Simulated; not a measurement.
# C2H5BO2: single points with varied inputs

Aim: run C2H5BO2 under a spread of inputs, and see what each costs and gives.

Computed with an electronic-structure code, Gaussian basis. Level: the settings change from run to run.

## (1) The molecule

The geometry comes from an earlier relaxation with PBE0-D4 in a triple-zeta def2 set; it is a stationary point, not always the lowest conformer.

SMILES `BOC1CO1`, 10 atoms, charge 0, spin multiplicity 1.

Atoms are counted from 1 here; the program's logs count them from 0.

Bond lengths: B1–O2 1.347 Å, B1–H6 1.194 Å, B1–H7 1.200 Å, O2–C3 1.386 Å, C3–C4 1.454 Å, C3–O5 1.386 Å, C3–H8 1.087 Å, C4–O5 1.431 Å, C4–H9 1.087 Å, C4–H10 1.086 Å. Angles: O2–B1–H6 116.4°, O2–B1–H7 120.4°, H6–B1–H7 123.1°, B1–O2–C3 123.0°, O2–C3–C4 122.0°, O2–C3–O5 115.3°, O2–C3–H8 111.4°, C4–C3–O5 60.5°, C4–C3–H8 121.8°, O5–C3–H8 115.6°, C3–C4–O5 57.4°, C3–C4–H9 120.5°, C3–C4–H10 118.6°, O5–C4–H9 115.6°, O5–C4–H10 114.9°, H9–C4–H10 116.1°, C3–O5–C4 62.1°.

## (2) LC-wPBE/aug-cc-pVTZ

This run has density fitting with cc-pVTZ-jkfit.

Input file in.yaml:

```yaml
crystal:
  periodic: [false, false, false]
  atoms:
    - {symbol: B, position_ang: [-1.489776, 0.049385, -0.906901]}
    - {symbol: O, position_ang: [-0.880834, -0.801587, -0.058328]}
    - {symbol: C, position_ang: [0.167801, -0.423522, 0.765502]}
    - {symbol: C, position_ang: [1.324029, 0.298561, 0.260244]}
    - {symbol: O, position_ang: [1.359348, -1.101147, 0.557501]}
    - {symbol: H, position_ang: [-2.397449, -0.394117, -1.544189]}
    - {symbol: H, position_ang: [-1.121235, 1.187737, -0.995006]}
    - {symbol: H, position_ang: [-0.152022, -0.341588, 1.801635]}
    - {symbol: H, position_ang: [1.909969, 0.932676, 0.919915]}
    - {symbol: H, position_ang: [1.363471, 0.542502, -0.797373]}
basis:
  gaussian: {orbitals: aug-cc-pVTZ, fitting: {mean_field: cc-pVTZ-jkfit}}
hamiltonian: {xc: {name: LC-wPBE}}
```

Command:

```bash
> dft run in.yaml --threads 2 --pin off --events-out ev --progress --plain --max-ram 4352MiB
```

Standard output:

```text
Functional definition: LC-wPBE
  name "LC-wPBE"
  cite "Vydrov & Scuseria, J. Chem. Phys. 125, 234109 (2006) doi:10.1063/1.2409292"
  cite "Heyd & Scuseria, J. Chem. Phys. 120, 7274 (2004) doi:10.1063/1.1668634"
  cite "Ernzerhof & Perdew, J. Chem. Phys. 109, 3313 (1998) doi:10.1063/1.476928"
  cite "Perdew, Burke & Ernzerhof, Phys. Rev. Lett. 77, 3865 (1996) doi:10.1103/PhysRevLett.77.3865"
  parent pbe
  parameter omega = 0.4/bohr
  exchange = pbe_x_sr(omega) + exact_x_lr(omega)
  correlation = pbe_c
545 factors; integrals over basis functions are off by at most 7.1e-1 eV
545 factors; integrals over basis functions are off by at most 3.2e-2 eV
mean field evaluation 1: about -6919.1547 eV, gradient 5.0e1 eV
mean field evaluation 2: about -6919.4731 eV, gradient 5.2e1 eV
mean field evaluation 4: about -6923.4020 eV, gradient 2.0e0 eV
mean field evaluation 8: about -6923.4140 eV, gradient 2.1e-1 eV
mean field evaluation 16: about -6923.4141 eV, gradient 7.3e-5 eV
mean field -6923.41411080 eV, -254.4307757133 hartree, gradient 7.3e-5 eV, S^2 0.000000; 0 other end points of the search recorded, 0 dependent functions left out
reference -6923.41411081 eV, -254.4307757137 hartree; 19, 19 occupied and 326, 326 virtual orbitals, 545 factors
Total energy: -6923.41411081 eV, -254.4307757137 hartree
```

Wall time 7 s (2 threads of Arm Neoverse V2, shared host); peak memory 0.94 GiB.

## (3) B3LYP/cc-pVTZ

Set apart from the defaults: density fitting with def2-universal-jkfit, D4 dispersion, high accuracy.

in.yaml: that of step 2 with these lines changed.

```diff
@@ -14,3 +14,5 @@
 basis:
-  gaussian: {orbitals: aug-cc-pVTZ, fitting: {mean_field: cc-pVTZ-jkfit}}
-hamiltonian: {xc: {name: LC-wPBE}}
+  gaussian: {orbitals: cc-pVTZ, fitting: {mean_field: def2-universal-jkfit}}
+hamiltonian: {xc: {name: B3LYP}, dispersion: d4}
+accuracy: high
+output: {forces: true}
```

The command is unchanged.

Standard output, shortened:

```text
Functional definition: B3LYP
  name "B3LYP"
  cite "Stephens, Devlin, Chabalowski & Frisch, J. Phys. Chem. 98, 11623 (1994) doi:10.1021/j100096a001"
  cite "Becke, Phys. Rev. A 38, 3098 (1988) doi:10.1103/PhysRevA.38.3098"
  cite "Lee, Yang & Parr, Phys. Rev. B 37, 785 (1988) doi:10.1103/PhysRevB.37.785"
  cite "Vosko, Wilk & Nusair, Can. J. Phys. 58, 1200 (1980) doi:10.1139/p80-159"
[...]
469 factors; integrals over basis functions are off by at most 9.7e-1 eV
[...]
mean field -6927.88801778 eV, -254.5951887623 hartree, gradient 2.5e-8 eV, S^2 0.000000; 0 other end points of the search recorded, 0 dependent functions left out
[...]
reference -6927.88806000 eV, -254.5951903139 hartree; 19, 19 occupied and 201, 201 virtual orbitals, 469 factors
Total energy: -6928.14433529 eV, -254.6046082569 hartree
Atom 0 at    -1.489776     0.049385    -0.906901 Å, force    -0.148181     0.100425    -0.164888 eV/Å
Atom 1 at    -0.880834    -0.801587    -0.058328 Å, force    -0.229667    -0.087578    -0.143295 eV/Å
Atom 2 at     0.167801    -0.423522     0.765502 Å, force    -0.091032     0.121390     0.413003 eV/Å
Atom 3 at     1.324029     0.298561     0.260244 Å, force     0.156510     0.443075    -0.147426 eV/Å
Atom 4 at     1.359348    -1.101147     0.557501 Å, force     0.287319    -0.498602     0.034323 eV/Å
Atom 5 at    -2.397449    -0.394117    -1.544189 Å, force     0.094659     0.064451     0.059345 eV/Å
Atom 6 at    -1.121235     1.187737    -0.995006 Å, force    -0.062263    -0.126270    -0.000555 eV/Å
Atom 7 at    -0.152022    -0.341588     1.801635 Å, force     0.009868    -0.000123    -0.079046 eV/Å
Atom 8 at     1.909969     0.932676     0.919915 Å, force    -0.033126    -0.022321    -0.059471 eV/Å
Atom 9 at     1.363471     0.542502    -0.797373 Å, force     0.015914     0.005554     0.088009 eV/Å
Dipole moment:     0.044548     0.427838     0.133449 e Å
```

It took 7 s on 2 threads of Arm Neoverse V2, shared host.

Largest force 0.576 eV/Å, dipole 2.16 D.

## (4) revPBE/6-31G

This run has D4 dispersion, the search for lower states set to light.

in.yaml: that of step 3 with these lines changed.

```diff
@@ -14,5 +14,4 @@
 basis:
-  gaussian: {orbitals: cc-pVTZ, fitting: {mean_field: def2-universal-jkfit}}
-hamiltonian: {xc: {name: B3LYP}, dispersion: d4}
-accuracy: high
-output: {forces: true}
+  gaussian: {orbitals: 6-31G}
+hamiltonian: {xc: {name: revPBE}, dispersion: d4}
+scf: {lower_state_search: light}
```

Same command.

Standard output:

```text
Functional definition: revPBE
  name "revPBE"
  cite "Zhang & Yang, Phys. Rev. Lett. 80, 890 (1998) doi:10.1103/PhysRevLett.80.890"
  cite "Perdew, Burke & Ernzerhof, Phys. Rev. Lett. 77, 3865 (1996) doi:10.1103/PhysRevLett.77.3865"
  parameter kappa = 1.245
  parameter beta = 0.06672455060314922
  exchange = pbe_x(kappa = kappa, mu = beta*pi^2/3)
  correlation = pbe_c(beta = beta)
690 factors; integrals over basis functions are off by at most 2.2e-4 eV
mean field evaluation 1: about -6915.9035 eV, gradient 4.7e1 eV
mean field evaluation 2: about -6904.5819 eV, gradient 9.0e1 eV
mean field evaluation 4: about -6920.2908 eV, gradient 5.0e0 eV
mean field evaluation 8: about -6920.3158 eV, gradient 2.8e-1 eV
mean field -6920.31595911 eV, -254.3169207385 hartree, gradient 4.9e-5 eV, S^2 0.000000; 0 other end points of the search recorded, 0 dependent functions left out
reference -6920.31598687 eV, -254.3169217588 hartree; 19, 19 occupied and 36, 36 virtual orbitals, 690 factors
Total energy: -6920.88748490 eV, -254.3379239239 hartree
```

Wall time 0.75 s (2 threads of Arm Neoverse V2, shared host).

## (5) B97M-V/6-31++G**

Options: a grid of angular degree 23, relativity set to scalar.

in.yaml: that of step 4 with these lines changed.

```diff
@@ -14,4 +14,4 @@
 basis:
-  gaussian: {orbitals: 6-31G}
-hamiltonian: {xc: {name: revPBE}, dispersion: d4}
-scf: {lower_state_search: light}
+  gaussian: {orbitals: "6-31++G**", final_grid: {core_spheres: 8, valence_spheres: 7, degree: 23}}
+hamiltonian: {xc: {name: B97M-V}, pseudopotentials: {relativity: scalar}}
+output: {forces: true}
```

Launched as before.

Standard output, shortened:

```text
Functional definition: B97M-V
  name "B97M-V"
  cite "Mardirossian & Head-Gordon, J. Chem. Phys. 142, 074111 (2015) doi:10.1063/1.4907719"
  cite "Becke, J. Chem. Phys. 107, 8554 (1997) doi:10.1063/1.475007"
  cite "Vydrov & Van Voorhis, J. Chem. Phys. 133, 244103 (2010) doi:10.1063/1.3521275"
  # Of w^i u^j: cxij and so on, Table III.
[...]
  gx(w, u) = cx00 + cx01*u + cx02*u^2 + (cx10 + cx11*u)*w
  gss(w, u) = css00 + css02*u^2 + css10*w + (css32*w^3 + css42*w^4)*u^2
  gos(w, u) = cos00 + cos01*u + cos03*u^3 + cos10*w + cos32*w^3*u^2
[...]
      + integral(e_c_pw_mod_opposite_spin*gos(b97_w_opposite, b97_u_opposite)) + vv10(b, c)
1179 factors; their error is unknown
[...]
mean field -6928.04885247 eV, -254.6010993280 hartree, gradient 7.6e-6 eV, S^2 0.000000; 0 other end points of the search recorded, 0 dependent functions left out
[...]
Relativity: scalar
Atom 0 at    -1.489776     0.049385    -0.906901 Å, force    -0.043544     0.050860    -0.051582 eV/Å
Atom 1 at    -0.880834    -0.801587    -0.058328 Å, force    -0.128195    -0.188860    -0.133027 eV/Å
Atom 2 at     0.167801    -0.423522     0.765502 Å, force    -0.043676     0.309071     0.336173 eV/Å
Atom 3 at     1.324029     0.298561     0.260244 Å, force    -0.019591     0.393300    -0.086398 eV/Å
Atom 4 at     1.359348    -1.101147     0.557501 Å, force     0.201757    -0.451988     0.009001 eV/Å
Atom 5 at    -2.397449    -0.394117    -1.544189 Å, force     0.047896     0.022040     0.030064 eV/Å
Atom 6 at    -1.121235     1.187737    -0.995006 Å, force    -0.011739    -0.000628    -0.000590 eV/Å
Atom 7 at    -0.152022    -0.341588     1.801635 Å, force     0.016502    -0.035176    -0.118963 eV/Å
Atom 8 at     1.909969     0.932676     0.919915 Å, force    -0.015640    -0.057675    -0.071090 eV/Å
Atom 9 at     1.363471     0.542502    -0.797373 Å, force    -0.003769    -0.040945     0.086412 eV/Å
Dipole moment:     0.042361     0.439344     0.137339 e Å
```

It took 4.9 s on 2 threads of Arm Neoverse V2, shared host.

Largest force 0.495 eV/Å, dipole 2.22 D.

## (6) B2PLYP/x2c-TZVPPall

Set apart from the defaults: finite nuclei.

in.yaml: that of step 5 with these lines changed.

```diff
@@ -14,4 +14,4 @@
 basis:
-  gaussian: {orbitals: "6-31++G**", final_grid: {core_spheres: 8, valence_spheres: 7, degree: 23}}
-hamiltonian: {xc: {name: B97M-V}, pseudopotentials: {relativity: scalar}}
+  gaussian: {orbitals: x2c-TZVPPall, nuclear_model: gaussian}
+hamiltonian: {xc: {name: B2PLYP}}
 output: {forces: true}
```

The command is unchanged.

Standard output, shortened:

```text
Functional definition: B2PLYP
  name "B2PLYP"
  cite "Grimme, J. Chem. Phys. 124, 034108 (2006) doi:10.1063/1.2148954"
  cite "Becke, Phys. Rev. A 38, 3098 (1988) doi:10.1103/PhysRevA.38.3098"
  cite "Lee, Yang & Parr, Phys. Rev. B 37, 785 (1988) doi:10.1103/PhysRevB.37.785"
[...]
1375 factors; integrals over basis functions are off by at most 8.9e-4 eV
[...]
mean field -6918.51738784 eV, -254.2508244637 hartree, gradient 2.5e-6 eV, S^2 0.000000; 0 other end points of the search recorded, 0 dependent functions left out
5 core orbitals not correlated: weight in the atoms' cores, before any rotation towards them, 1.000 or more for the frozen orbitals, at most 0.000 for the correlated occupied ones
reference -6918.51755354 eV, -254.2508305531 hartree; 14, 14 occupied and 206, 206 virtual orbitals, 1375 factors
second order -29.54482241 eV of doubles, -0.00000000 eV of singles
[...]
Relativity: scalar
Atom 0 at    -1.489776     0.049385    -0.906901 Å, force    -0.200812     0.212884    -0.247719 eV/Å
Atom 1 at    -0.880834    -0.801587    -0.058328 Å, force    -0.135519    -0.203612    -0.041931 eV/Å
Atom 2 at     0.167801    -0.423522     0.765502 Å, force    -0.183242     0.224829     0.414526 eV/Å
Atom 3 at     1.324029     0.298561     0.260244 Å, force     0.147416     0.578460    -0.173809 eV/Å
Atom 4 at     1.359348    -1.101147     0.557501 Å, force     0.324452    -0.590126     0.042842 eV/Å
Atom 5 at    -2.397449    -0.394117    -1.544189 Å, force     0.128912     0.074545     0.086303 eV/Å
Atom 6 at    -1.121235     1.187737    -0.995006 Å, force    -0.060922    -0.160085     0.007605 eV/Å
Atom 7 at    -0.152022    -0.341588     1.801635 Å, force     0.044500    -0.020146    -0.148606 eV/Å
Atom 8 at     1.909969     0.932676     0.919915 Å, force    -0.068877    -0.083465    -0.090745 eV/Å
Atom 9 at     1.363471     0.542502    -0.797373 Å, force     0.004092    -0.033285     0.151534 eV/Å
Dipole moment:     0.038132     0.440650     0.127637 e Å
```

It took 20 s on 2 threads of Arm Neoverse V2, shared host; peak memory 0.74 GiB.

Largest force 0.675 eV/Å, dipole 2.21 D.

## (7) revPBE/def2-mTZVP

Set apart from the defaults: D3(BJ) dispersion.

in.yaml: that of step 6 with these lines changed.

```diff
@@ -14,4 +14,4 @@
 basis:
-  gaussian: {orbitals: x2c-TZVPPall, nuclear_model: gaussian}
-hamiltonian: {xc: {name: B2PLYP}}
+  gaussian: {orbitals: def2-mTZVP}
+hamiltonian: {xc: {name: revPBE}, dispersion: d3bj}
 output: {forces: true}
```

The command is unchanged.

Standard output, shortened:

```text
Functional definition: revPBE
  name "revPBE"
  cite "Zhang & Yang, Phys. Rev. Lett. 80, 890 (1998) doi:10.1103/PhysRevLett.80.890"
  cite "Perdew, Burke & Ernzerhof, Phys. Rev. Lett. 77, 3865 (1996) doi:10.1103/PhysRevLett.77.3865"
[...]
1066 factors; their error is unknown
[...]
mean field -6925.30541456 eV, -254.5002798446 hartree, gradient 3.9e-5 eV, S^2 0.000000; 0 other end points of the search recorded, 0 dependent functions left out
[...]
reference -6925.30546909 eV, -254.5002818484 hartree; 19, 19 occupied and 101, 101 virtual orbitals, 1066 factors
Total energy: -6925.72707062 eV, -254.5157754189 hartree
Atom 0 at    -1.489776     0.049385    -0.906901 Å, force    -0.286979     0.399636    -0.374440 eV/Å
Atom 1 at    -0.880834    -0.801587    -0.058328 Å, force    -0.486658    -0.739579    -0.105185 eV/Å
Atom 2 at     0.167801    -0.423522     0.765502 Å, force    -0.280107     0.389593     0.561385 eV/Å
Atom 3 at     1.324029     0.298561     0.260244 Å, force     0.240785     0.738169    -0.207883 eV/Å
Atom 4 at     1.359348    -1.101147     0.557501 Å, force     0.814833    -1.243928     0.064332 eV/Å
Atom 5 at    -2.397449    -0.394117    -1.544189 Å, force    -0.117189    -0.063911    -0.089927 eV/Å
Atom 6 at    -1.121235     1.187737    -0.995006 Å, force     0.025626     0.148423    -0.020602 eV/Å
Atom 7 at    -0.152022    -0.341588     1.801635 Å, force    -0.121832     0.033024     0.294214 eV/Å
Atom 8 at     1.909969     0.932676     0.919915 Å, force     0.183649     0.224240     0.163189 eV/Å
Atom 9 at     1.363471     0.542502    -0.797373 Å, force     0.027872     0.114333    -0.285083 eV/Å
Dipole moment:     0.059780     0.388616     0.141052 e Å
```

Run time: 1.8 s. Hardware: 2 threads of Arm Neoverse V2, shared host.

Largest force 1.488 eV/Å, dipole 2.01 D.

## (8) MP2/aug-cc-pVDZ

Set apart from the defaults: multiplicity 3, atoms shaken by 0.08 Å.

Input file in.yaml:

```yaml
crystal:
  periodic: [false, false, false]
  atoms:
    - {symbol: B, position_ang: [-1.612039, -0.014328, -0.969090]}
    - {symbol: O, position_ang: [-0.983548, -0.826921, -0.063334]}
    - {symbol: C, position_ang: [0.115579, -0.324559, 0.783981]}
    - {symbol: C, position_ang: [1.337582, 0.411936, 0.160833]}
    - {symbol: O, position_ang: [1.376792, -1.046846, 0.484604]}
    - {symbol: H, position_ang: [-2.480040, -0.397866, -1.473826]}
    - {symbol: H, position_ang: [-1.236472, 1.136193, -0.937803]}
    - {symbol: H, position_ang: [-0.165529, -0.415473, 1.809075]}
    - {symbol: H, position_ang: [1.830303, 0.852205, 0.991164]}
    - {symbol: H, position_ang: [1.375001, 0.634907, -0.792104]}
basis:
  gaussian: {orbitals: aug-cc-pVDZ}
magnetization: {spin_polarized: true, initial_magnetization: 2}
hamiltonian: {xc: {name: HF}}
correlation: {method: mp2}
```

Launched as before.

Standard output, shortened:

```text
Functional definition: HF
  name "HF"
  cite "Fock, Z. Phys. 61, 126 (1930) doi:10.1007/BF01340294"
  parent pbe
[...]
1563 factors; integrals over basis functions are off by at most 5.3e-4 eV
[...]
mean field -6878.67215336 eV, -252.7865391044 hartree, gradient 1.8e-6 eV, S^2 2.021293; 17 other end points of the search recorded, 0 dependent functions left out
5 core orbitals not correlated: weight in the atoms' cores, before any rotation towards them, 1.000 or more for the frozen orbitals, at most 0.000 for the correlated occupied ones
reference -6878.67215336 eV, -252.7865391044 hartree; 15, 13 occupied and 140, 142 virtual orbitals, 1563 factors
second order -19.53429626 eV of doubles, -0.00000000 eV of singles
Total energy: -6898.20644961 eV, -253.5044112510 hartree
```

Wall time 52 s (2 threads of Arm Neoverse V2, shared host); peak memory 0.5 GiB.

⟨S²⟩ 2.021.

## (9) wB97X-V/def2-TZVPD

Input file in.yaml:

```yaml
crystal:
  periodic: [false, false, false]
  atoms:
    - {symbol: B, position_ang: [-1.489776, 0.049385, -0.906901]}
    - {symbol: O, position_ang: [-0.880834, -0.801587, -0.058328]}
    - {symbol: C, position_ang: [0.167801, -0.423522, 0.765502]}
    - {symbol: C, position_ang: [1.324029, 0.298561, 0.260244]}
    - {symbol: O, position_ang: [1.359348, -1.101147, 0.557501]}
    - {symbol: H, position_ang: [-2.397449, -0.394117, -1.544189]}
    - {symbol: H, position_ang: [-1.121235, 1.187737, -0.995006]}
    - {symbol: H, position_ang: [-0.152022, -0.341588, 1.801635]}
    - {symbol: H, position_ang: [1.909969, 0.932676, 0.919915]}
    - {symbol: H, position_ang: [1.363471, 0.542502, -0.797373]}
basis:
  gaussian: {orbitals: def2-TZVPD}
hamiltonian: {xc: {name: wB97X-V}}
```

Same command.

Standard output, shortened:

```text
Functional definition: wB97X-V
  name "wB97X-V"
  cite "Mardirossian & Head-Gordon, Phys. Chem. Chem. Phys. 16, 9904 (2014) doi:10.1039/C3CP54374A"
  cite "Becke, J. Chem. Phys. 107, 8554 (1997) doi:10.1063/1.475007"
  cite "Vydrov & Van Voorhis, J. Chem. Phys. 133, 244103 (2010) doi:10.1063/1.3521275"
[...]
      + integral(e_c_pw_opposite_spin*poly(b97_u_opposite, cos0, cos1)) + vv10(b, c)
1136 factors; their error is unknown
439 factors; integrals over basis functions are off by at most 1.6e-5 eV
[...]
mean field -6925.84395683 eV, -254.5200709080 hartree, gradient 4.1e-5 eV, S^2 0.000000; 0 other end points of the search recorded, 0 dependent functions left out
reference -6925.84395422 eV, -254.5200708118 hartree; 19, 19 occupied and 217, 217 virtual orbitals, 1136 factors
Total energy: -6925.84395422 eV, -254.5200708118 hartree
```

Wall time 13 s (2 threads of Arm Neoverse V2, shared host); peak memory 0.59 GiB.

## (10) The runs in one table

| level | charge | multiplicity | geometry | functions | energy (eV) | time |
| --- | --- | --- | --- | --- | --- | --- |
| LC-wPBE/aug-cc-pVTZ | 0 | 1 | relaxed | 345 | -6923.414 | 7 s |
| B3LYP/cc-pVTZ | 0 | 1 | relaxed | 220 | -6928.144 | 7 s |
| revPBE/6-31G | 0 | 1 | relaxed | 55 | -6920.887 | 0.75 s |
| B97M-V/6-31++G** | 0 | 1 | relaxed | 125 | -6928.049 | 4.9 s |
| B2PLYP/x2c-TZVPPall | 0 | 1 | relaxed | 225 | -6926.495 | 20 s |
| revPBE/def2-mTZVP | 0 | 1 | relaxed | 120 | -6925.727 | 1.8 s |
| MP2/aug-cc-pVDZ | 0 | 3 | shaken | 160 | -6898.206 | 52 s |
| wB97X-V/def2-TZVPD | 0 | 1 | relaxed | 236 | -6925.844 | 13 s |

## (11) Outcome

| quantity | value |
| --- | --- |
| runs | 8 |
| quickest | revPBE/6-31G, 0.75 s |
| slowest | MP2/aug-cc-pVDZ, 52 s |
| spread of total energies, same state and geometry | 7.3 eV |
| dipole, same state and geometry | 2.01 to 2.22 D |

MP2/aug-cc-pVDZ took 69 times as long as revPBE/6-31G. The jobs differ in tasks and options as well as level. Total energies at one charge and spin differ by 7 eV between levels, so only differences within one level mean anything. At the PBE0-D4/def2-TZVP geometry and in the same state, runs without warnings or point charges leave forces up to 1.49 eV/Å (revPBE/def2-mTZVP). At that geometry and state the dipole changes by 11 % between the lowest and highest value.
